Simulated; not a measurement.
# CH₇Cl₂GaOSi: one molecule under many settings

Aim: run CH₇Cl₂GaOSi under a spread of inputs, and see what each costs and gives.

Method: the settings change from run to run; program: unnamed code, Gaussian basis.

### Step 1. The relaxed structure

An earlier PBE0-D4 in a triple-zeta def2 set relaxation fixed the geometry.

SMILES `[CH3][Ga-]([Cl])([Cl])[OH+][SiH3]`, 13 atoms, charge 0, spin multiplicity 1.

Atoms are counted from 1 here; the program's logs count them from 0.

Bond lengths: C1–Ga2 1.948 Å, C1–H7 1.091 Å, C1–H8 1.091 Å, C1–H9 1.090 Å, Ga2–Cl3 2.176 Å, Ga2–Cl4 2.186 Å, Ga2–O5 2.102 Å, O5–Si6 1.697 Å, O5–H10 0.967 Å, Si6–H11 1.483 Å, Si6–H12 1.474 Å, Si6–H13 1.477 Å. Angles: Ga2–C1–H7 110.2°, Ga2–C1–H8 109.8°, Ga2–C1–H9 110.3°, H7–C1–H8 108.4°, H7–C1–H9 109.4°, H8–C1–H9 108.7°, C1–Ga2–Cl3 120.4°, C1–Ga2–Cl4 120.9°, C1–Ga2–O5 106.8°, Cl3–Ga2–Cl4 112.8°, Cl3–Ga2–O5 96.3°, Cl4–Ga2–O5 90.3°, Ga2–O5–Si6 126.0°, Ga2–O5–H10 102.4°, Si6–O5–H10 117.5°, O5–Si6–H11 106.2°, O5–Si6–H12 104.7°, O5–Si6–H13 110.5° and more.

### Step 2. B3LYP/x2c-TZVPPall

Set apart from the defaults: a grid of angular degree 23.

Contents of in.yaml:

```yaml
crystal:
  periodic: [false, false, false]
  atoms:
    - {symbol: C, position_ang: [-0.635983, -2.184020, 0.490106]}
    - {symbol: Ga, position_ang: [-0.771246, -0.296102, 0.950802]}
    - {symbol: Cl, position_ang: [-2.291013, 0.955943, 0.024642]}
    - {symbol: Cl, position_ang: [-0.165378, 0.425224, 2.923142]}
    - {symbol: O, position_ang: [0.883267, 0.663612, 0.078810]}
    - {symbol: Si, position_ang: [0.866327, 1.585979, -1.345937]}
    - {symbol: H, position_ang: [-0.693099, -2.312147, -0.591710]}
    - {symbol: H, position_ang: [-1.458753, -2.736221, 0.946764]}
    - {symbol: H, position_ang: [0.305597, -2.595989, 0.854562]}
    - {symbol: H, position_ang: [1.333600, 1.038803, 0.847394]}
    - {symbol: H, position_ang: [2.285379, 1.791734, -1.722587]}
    - {symbol: H, position_ang: [0.159222, 0.743367, -2.327243]}
    - {symbol: H, position_ang: [0.202679, 2.884917, -1.114044]}
basis:
  gaussian: {orbitals: x2c-TZVPPall, final_grid: {core_spheres: 8, valence_spheres: 7, degree: 23}}
hamiltonian: {xc: {name: B3LYP}}
```

Command:

```sh
$ dft run in.yaml --threads 4 --pin off --events-out ev --progress --plain --max-ram 11315MiB
```

Log:

```text
Functional definition: B3LYP
  name "B3LYP"
  cite "Stephens, Devlin, Chabalowski & Frisch, J. Phys. Chem. 98, 11623 (1994) doi:10.1021/j100096a001"
  cite "Becke, Phys. Rev. A 38, 3098 (1988) doi:10.1103/PhysRevA.38.3098"
  cite "Lee, Yang & Parr, Phys. Rev. B 37, 785 (1988) doi:10.1103/PhysRevB.37.785"
  cite "Vosko, Wilk & Nusair, Can. J. Phys. 58, 1200 (1980) doi:10.1139/p80-159"
  parameter a0 = 0.2
  parameter ax = 0.72
  parameter ac = 0.81
  exchange = (1 - a0 - ax)*slater_x + ax*b88_x + a0*exact_x
  correlation = (1 - ac)*vwn_rpa_c + ac*lyp_c
2040 factors; their error is unknown
mean field evaluation 1: about -89110.8528 eV, gradient 8.0e1 eV
mean field evaluation 2: about -89096.9981 eV, gradient 1.2e2 eV
mean field evaluation 4: about -89122.3409 eV, gradient 6.9e0 eV
mean field evaluation 8: about -89122.4348 eV, gradient 3.3e-1 eV
mean field evaluation 16: about -89122.6359 eV, gradient 2.5e-4 eV
mean field -89122.63589061 eV, -3275.1964594875 hartree, gradient 4.6e-5 eV, S^2 0.000000; 0 other end points of the search recorded, 0 dependent functions left out
reference -89122.63622550 eV, -3275.1964717946 hartree; 50, 50 occupied and 284, 284 virtual orbitals, 2040 factors
Total energy: -89122.63622550 eV, -3275.1964717946 hartree
Relativity: scalar
```

Run time: 7 s. Hardware: 4 threads of Arm Neoverse V2, shared host; peak memory 1.1 GiB.

### Step 3. BHLYP/def2-SVP

This run has a grid of angular degree 11, D3(BJ) with three-body dispersion, high accuracy.

Changes to in.yaml since step 2:

```diff
@@ -17,3 +17,5 @@
 basis:
-  gaussian: {orbitals: x2c-TZVPPall, final_grid: {core_spheres: 8, valence_spheres: 7, degree: 23}}
-hamiltonian: {xc: {name: B3LYP}}
+  gaussian: {orbitals: def2-SVP, final_grid: {core_spheres: 5, valence_spheres: 4, degree: 11}}
+hamiltonian: {xc: {name: BHLYP}, dispersion: d3bjatm}
+accuracy: high
+output: {forces: true}
```

Launched as before.

Log:

```text
Functional definition: BHLYP
  name "BHLYP"
  cite "Becke, J. Chem. Phys. 98, 1372 (1993) doi:10.1063/1.464304"
  cite "Becke, Phys. Rev. A 38, 3098 (1988) doi:10.1103/PhysRevA.38.3098"
  cite "Lee, Yang & Parr, Phys. Rev. B 37, 785 (1988) doi:10.1103/PhysRevB.37.785"
  parameter a = 0.5
  exchange = (1 - a)*b88_x + a*exact_x
  correlation = lyp_c
3266 factors; integrals over basis functions are off by at most 2.7e-8 eV
mean field evaluation 1: about -88476.4666 eV, gradient 5.2e1 eV
mean field evaluation 2: about -88476.7992 eV, gradient 5.1e1 eV
mean field evaluation 4: about -88481.7938 eV, gradient 1.6e0 eV
mean field evaluation 8: about -88482.2373 eV, gradient 2.6e-1 eV
mean field evaluation 16: about -88482.2374 eV, gradient 2.8e-5 eV
mean field -88482.23743662 eV, -3251.6622503810 hartree, gradient 8.2e-8 eV, S^2 0.000000; 0 other end points of the search recorded, 0 dependent functions left out
the calculation of the forces begins
reference -88482.23747480 eV, -3251.6622517843 hartree; 50, 50 occupied and 99, 99 virtual orbitals, 3266 factors
Total energy: -88482.79742768 eV, -3251.6828296731 hartree
Atom 0 at    -0.635983    -2.184020     0.490106 Å, force    -0.041351     0.105443    -0.089503 eV/Å
Atom 1 at    -0.771246    -0.296102     0.950802 Å, force     0.083500    -0.246619    -0.055120 eV/Å
Atom 2 at    -2.291013     0.955943     0.024642 Å, force    -0.015954     0.127384    -0.072018 eV/Å
Atom 3 at    -0.165378     0.425224     2.923142 Å, force     0.022320     0.030301     0.084995 eV/Å
Atom 4 at     0.883267     0.663612     0.078810 Å, force     0.143561     0.038177     0.542975 eV/Å
Atom 5 at     0.866327     1.585979    -1.345937 Å, force    -0.084370     0.174748    -0.395407 eV/Å
Atom 6 at    -0.693099    -2.312147    -0.591710 Å, force    -0.024147    -0.012645    -0.034581 eV/Å
Atom 7 at    -1.458753    -2.736221     0.946764 Å, force     0.014641    -0.034794     0.091876 eV/Å
Atom 8 at     0.305597    -2.595989     0.854562 Å, force     0.038137     0.015947     0.027349 eV/Å
Atom 9 at     1.333600     1.038803     0.847394 Å, force    -0.172883    -0.149767    -0.182664 eV/Å
Atom 10 at     2.285379     1.791734    -1.722587 Å, force    -0.112860    -0.015490     0.022735 eV/Å
Atom 11 at     0.159222     0.743367    -2.327243 Å, force     0.073025     0.072806     0.083763 eV/Å
Atom 12 at     0.202679     2.884917    -1.114044 Å, force     0.076379    -0.105490    -0.024400 eV/Å
Dipole moment:     0.700915     0.032881    -0.545840 e Å
```

Run time: 6 s. Hardware: 4 threads of Arm Neoverse V2, shared host; peak memory 0.85 GiB.

Largest force 0.563 eV/Å, dipole 4.27 D.

### Step 4. HF/aug-pcseg-2

Changes to in.yaml since step 3:

```diff
@@ -17,5 +17,3 @@
 basis:
-  gaussian: {orbitals: def2-SVP, final_grid: {core_spheres: 5, valence_spheres: 4, degree: 11}}
-hamiltonian: {xc: {name: BHLYP}, dispersion: d3bjatm}
-accuracy: high
-output: {forces: true}
+  gaussian: {orbitals: aug-pcseg-2}
+hamiltonian: {xc: {name: HF}}
```

The command is unchanged.

Log:

```text
Functional definition: HF
  name "HF"
  cite "Fock, Z. Phys. 61, 126 (1930) doi:10.1007/BF01340294"
  parent pbe
  exchange = exact_x
  correlation = 0
2688 factors; their error is unknown
mean field evaluation 1: about -88384.0351 eV, gradient 4.4e1 eV
mean field evaluation 2: about -88387.4444 eV, gradient 2.3e1 eV
mean field evaluation 4: about -88388.4270 eV, gradient 1.3e0 eV
mean field evaluation 8: about -88390.0744 eV, gradient 9.3e-1 eV
mean field -88390.07485834 eV, -3248.2753380993 hartree, gradient 4.3e-5 eV, S^2 0.000000; 0 other end points of the search recorded, 0 dependent functions left out
reference -88390.07485834 eV, -3248.2753380993 hartree; 50, 50 occupied and 412, 412 virtual orbitals, 2688 factors
Total energy: -88390.07485834 eV, -3248.2753380993 hartree
```

Run time: 11 s. Hardware: 4 threads of Arm Neoverse V2, shared host; peak memory 2.2 GiB.

### Step 5. r2SCANh/def2-TZVP

This run has a point charge of -1.00 e beside it, D4 dispersion, high accuracy.

Changes to in.yaml since step 4:

```diff
@@ -17,3 +17,5 @@
 basis:
-  gaussian: {orbitals: aug-pcseg-2}
-hamiltonian: {xc: {name: HF}}
+  gaussian: {orbitals: def2-TZVP, point_charges: [{charge: -1.00, position_ang: [5.251, 0.302, 0.519]}]}
+hamiltonian: {xc: {name: r2SCANh}, dispersion: d4}
+accuracy: high
+output: {forces: true}
```

Launched as before.

Log:

```text
Functional definition: r2SCANh
  name "r2SCANh"
  cite "Bursch, Neugebauer, Ehlert & Grimme, J. Chem. Phys. 156, 134105 (2022) doi:10.1063/5.0086040"
  cite "Furness, Kaplan, Ning, Perdew & Sun, J. Phys. Chem. Lett. 11, 8208 (2020) doi:10.1021/acs.jpclett.0c02405"
  cite "Furness, Kaplan, Ning, Perdew & Sun, J. Phys. Chem. Lett. 11, 9248 (2020) doi:10.1021/acs.jpclett.0c03077"
  parent r2scan
  parameter a = 0.1
  parameter k0 = 0.174
  parameter k1 = 0.065
  parameter a1 = 4.9479
  exchange = (1 - a)*r2scan_x(k0 = k0, k1 = k1, a1 = a1) + a*exact_x
  correlation = r2scan_c
4669 factors; integrals over basis functions are off by at most 1.7e-8 eV
mean field evaluation 1: about -88491.6357 eV, gradient 7.5e1 eV
mean field evaluation 2: about -88480.5252 eV, gradient 1.1e2 eV
mean field evaluation 4: about -88501.9478 eV, gradient 5.8e0 eV
mean field evaluation 8: about -88502.0771 eV, gradient 4.1e-1 eV
mean field evaluation 16: about -88502.0774 eV, gradient 7.4e-5 eV
mean field -88502.07742249 eV, -3252.3913564137 hartree, gradient 6.9e-8 eV, S^2 0.000000; 0 other end points of the search recorded, 0 dependent functions left out
the calculation of the forces begins
reference -88502.07742349 eV, -3252.3913564505 hartree; 50, 50 occupied and 213, 213 virtual orbitals, 4669 factors
Total energy: -88502.18817084 eV, -3252.3954263407 hartree
Atom 0 at    -0.635983    -2.184020     0.490106 Å, force    -0.098140    -0.042580     0.028756 eV/Å
Atom 1 at    -0.771246    -0.296102     0.950802 Å, force     0.611917     0.139667    -0.077358 eV/Å
Atom 2 at    -2.291013     0.955943     0.024642 Å, force    -0.171033     0.012130    -0.007108 eV/Å
Atom 3 at    -0.165378     0.425224     2.923142 Å, force    -0.191216    -0.053208     0.006088 eV/Å
Atom 4 at     0.883267     0.663612     0.078810 Å, force    -0.617718    -0.003298    -0.023218 eV/Å
Atom 5 at     0.866327     1.585979    -1.345937 Å, force     0.627440    -0.164325     0.192512 eV/Å
Atom 6 at    -0.693099    -2.312147    -0.591710 Å, force     0.016573     0.014360     0.054925 eV/Å
Atom 7 at    -1.458753    -2.736221     0.946764 Å, force     0.023672    -0.002290    -0.028803 eV/Å
Atom 8 at     0.305597    -2.595989     0.854562 Å, force    -0.035258     0.082511    -0.031281 eV/Å
Atom 9 at     1.333600     1.038803     0.847394 Å, force     0.372264    -0.076679    -0.056857 eV/Å
Atom 10 at     2.285379     1.791734    -1.722587 Å, force    -0.184814     0.017130    -0.022119 eV/Å
Atom 11 at     0.159222     0.743367    -2.327243 Å, force    -0.082661     0.044387     0.027161 eV/Å
Atom 12 at     0.202679     2.884917    -1.114044 Å, force    -0.087836    -0.031822    -0.028282 eV/Å
Dipole moment:     1.034369    -0.013710    -0.511283 e Å
```

Run time: 45 s. Hardware: 4 threads of Arm Neoverse V2, shared host; peak memory 2.4 GiB.

Largest force 0.677 eV/Å, dipole 5.54 D.

### Step 6. SPW92/6-31G*

This run has high accuracy.

Changes to in.yaml since step 5:

```diff
@@ -17,4 +17,4 @@
 basis:
-  gaussian: {orbitals: def2-TZVP, point_charges: [{charge: -1.00, position_ang: [5.251, 0.302, 0.519]}]}
-hamiltonian: {xc: {name: r2SCANh}, dispersion: d4}
+  gaussian: {orbitals: "6-31G*"}
+hamiltonian: {xc: {name: SPW92}}
 accuracy: high
```

Same command.

Log:

```text
Functional definition: SPW92
  name "SPW92"
  cite "Dirac, Proc. Camb. Phil. Soc. 26, 376 (1930) doi:10.1017/S0305004100016108"
  cite "Slater, Phys. Rev. 81, 385 (1951) doi:10.1103/PhysRev.81.385"
  cite "Perdew & Wang, Phys. Rev. B 45, 13244 (1992) doi:10.1103/PhysRevB.45.13244"
  exchange = slater_x
  correlation = pw_c
2963 factors; integrals over basis functions are off by at most 8.3e-9 eV
mean field evaluation 1: about -88262.0933 eV, gradient 7.9e1 eV
mean field evaluation 2: about -88234.0094 eV, gradient 1.4e2 eV
mean field evaluation 4: about -88273.6928 eV, gradient 1.0e1 eV
mean field evaluation 8: about -88273.8988 eV, gradient 5.9e-1 eV
mean field evaluation 16: about -88273.8997 eV, gradient 1.2e-4 eV
mean field -88273.89965808 eV, -3244.0059782363 hartree, gradient 3.5e-8 eV, S^2 0.000000; 0 other end points of the search recorded, 0 dependent functions left out
the calculation of the forces begins
reference -88273.89966343 eV, -3244.0059784330 hartree; 50, 50 occupied and 86, 86 virtual orbitals, 2963 factors
Total energy: -88273.89966343 eV, -3244.0059784330 hartree
Atom 0 at    -0.635983    -2.184020     0.490106 Å, force    -0.045993     0.631497     0.162043 eV/Å
Atom 1 at    -0.771246    -0.296102     0.950802 Å, force     0.161438    -0.189452    -0.214517 eV/Å
Atom 2 at    -2.291013     0.955943     0.024642 Å, force     0.128141    -0.045129     0.044781 eV/Å
Atom 3 at    -0.165378     0.425224     2.923142 Å, force    -0.002460    -0.009962    -0.140142 eV/Å
Atom 4 at     0.883267     0.663612     0.078810 Å, force    -0.529855    -0.744084    -0.357282 eV/Å
Atom 5 at     0.866327     1.585979    -1.345937 Å, force    -0.109103     0.066813    -0.010614 eV/Å
Atom 6 at    -0.693099    -2.312147    -0.591710 Å, force    -0.025302     0.019920    -0.420051 eV/Å
Atom 7 at    -1.458753    -2.736221     0.946764 Å, force    -0.335399    -0.148848     0.201196 eV/Å
Atom 8 at     0.305597    -2.595989     0.854562 Å, force     0.376391    -0.096164     0.164642 eV/Å
Atom 9 at     1.333600     1.038803     0.847394 Å, force     0.392584     0.359623     0.836172 eV/Å
Atom 10 at     2.285379     1.791734    -1.722587 Å, force     0.282022     0.039552    -0.085347 eV/Å
Atom 11 at     0.159222     0.743367    -2.327243 Å, force    -0.143489    -0.174396    -0.190661 eV/Å
Atom 12 at     0.202679     2.884917    -1.114044 Å, force    -0.148974     0.290631     0.009779 eV/Å
Dipole moment:     0.714387    -0.039389    -0.564441 e Å
```

It took 6.5 s on 4 threads of Arm Neoverse V2, shared host.

Largest force 0.991 eV/Å, dipole 4.38 D.

(Part 1 of 2 ends here.)
